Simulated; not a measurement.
Runs of the program on MnCo. Symmetry: Pm-3m, No. 221, cubic system. Conventional cell: a = 2.854 Å, b = 2.854 Å, c = 2.854 Å, α = 90.00°, β = 90.00°, γ = 90.00°. Co (site symmetry m-3m) has 8 Mn at 2.47 Å as nearest neighbours. Around Mn (site symmetry m-3m) lie 8 Co at 2.47 Å. The cell comes from a database or a generator and needn't be the stable form of this composition.

| task | level | potentials or basis | spin | U | cell | k mesh | cutoff (eV) | smearing | driver | hubbard projectors | q mesh | points for each segment of the path | double counting | other keys | gap on the mesh (eV) | pressure (GPa) | moment (μB) |
| --- | --- | --- | --- | --- | --- | --- | --- | --- | --- | --- | --- | --- | --- | --- | --- | --- | --- |
| phonons | PBE+U | JTH PAW | collinear, ferrimagnetic start | Co d U = 4.5 eV, Mn d U = 4 eV | as given | 8 × 8 × 8 | 1320 | fermi-dirac 0.1 eV | chain | all-electron-ortho-atomic | 2 × 2 × 2 | 8 | fll (the default) | - | none | - | (a) |
| relaxation of cell and atoms | RPBE+D4 | built-in PAW polarizable | collinear, antiferromagnetic start | - | relaxed | 8 × 8 × 8 | 420 | fermi-dirac 0.05 eV | calculator | - | - | - | - | kpoints.mp_grid.shift = [0.5, 0.5, 0.5] | - | 0.1 | 4.01 |
| phonons | LDA | built-in PAW | collinear, ferrimagnetic start | - | volume scaled by 1.04 | 7 × 7 × 7 | 420 | gaussian 0.001 eV | calculator | - | - | - | - | scf.occupations.method = gaussian; scf.occupations.width = 0.001 | - | (b) | 4.03 |
| band structure | LDA+U | PseudoDojo stringent | collinear, antiferromagnetic start | Co d U = 6.2 eV, Mn d U = 1.0 eV | as given | 9 × 9 × 9 | 1769 | fermi-dirac 0.1 eV | chain | ortho-atomic (the default) | - | 14 | amf | scf.mixing.preconditioner = kerker_dos; scf.n_extra_bands = 4 | none | -6.6 | 3.98 |

**Question.** Estimate the missing entries.

**Answer.** (a) 5.59; (b) -23.1.

Caveats: the starting moments weren't kept (some runs); the magnetic or orbital state may not be the lowest (some runs); the U is typed as a test and isn't derived for this compound (some runs); some levels weren't fully converged (some runs); the potentials were made for another functional, which shifts forces and pressure (some runs); the cell is more than 3 GPa from zero pressure, which shifts response properties (some runs).

A gap of «none» marks a metal or a gap under the smearing width.

Wall times: RPBE+D4 cell relaxation (2 atoms), 8.5 s; LDA+U band structure (2 atoms), 20 s; LDA phonon run, 4.5 min; PBE+U phonon run, 6.1 min. They ran on 2 threads of Arm Neoverse V1. This isn't a like-for-like benchmark. The hosts were shared with other jobs. The program was a development build.
